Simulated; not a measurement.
**O⁺ in [He] 2s2 2p3: an all-electron calculation**

What are the levels of the oxygen ion O+, how large are its shells, and how does its energy divide?

The numbers are computed with a radial shooting solver on a logarithmic mesh, Libxc functionals (scalar-relativistic Kohn-Sham, PBEsol, spin-polarised, spherical densities, finite nucleus; open shells are filled with parallel spins first), except any that are marked as measured or tabulated.

**1. The atom as given**

```
element            : oxygen (Z = 8)
charge             : +1
electrons          : 7
configuration      : [He] 2s2 2p3
nuclear rms radius : 2.6991 fm
```

Outer shells as boxes (Hund's rule):

O⁺
```
[He] core
2s [↑↓]
2p [↑ ][↑ ][↑ ]
```

**2. The calculation**

Settings of this run:

```text
Z 8
configuration [He] 2s2 2p3 3s0 3p0 3d0
relativity scalar-relativistic
functional pbe_sol,pbe_sol
spin polarised
nucleus finite rms 2.6991 fm
c 137.035999084
```

Started as:

```
python run_ks.py task.json out
```

The same process makes all the runs of this session.

What does the calculation give?

As calculated:

| quantity | value |
| --- | --- |
| total energy | -74.30795 hartree |
| exchange-correlation share of it | 10.44 % |
| −T/E | 0.9988 |
| highest occupied level | 2p up, -26.289 eV |
| most extended occupied level | 2s down, <r> = 1.11 bohr |
| radius at density 0.001 e/bohr³ | 2.84 bohr |
| maxima of the radial density | 2 |
| ionisation energy, NIST | 35.121 (exp.) eV |

What this shows: 2 principal shells are occupied and 2 maxima appear in the radial density. The top level binds by 26.289 eV, 75 % of the NIST ionisation energy of 35.121 eV; the potential of a semilocal functional falls off too fast, so its top eigenvalue is too shallow. Open shells are spherical and high-spin; term and fine-structure splittings are not resolved.

**Sources of the measured values.**

From NIST: ionisation energy of O⁺ 35.1211 eV.

The run behind this took 0.11 s of wall time on one thread of Arm Neoverse N1. The host was shared with other jobs, which can slow a run.
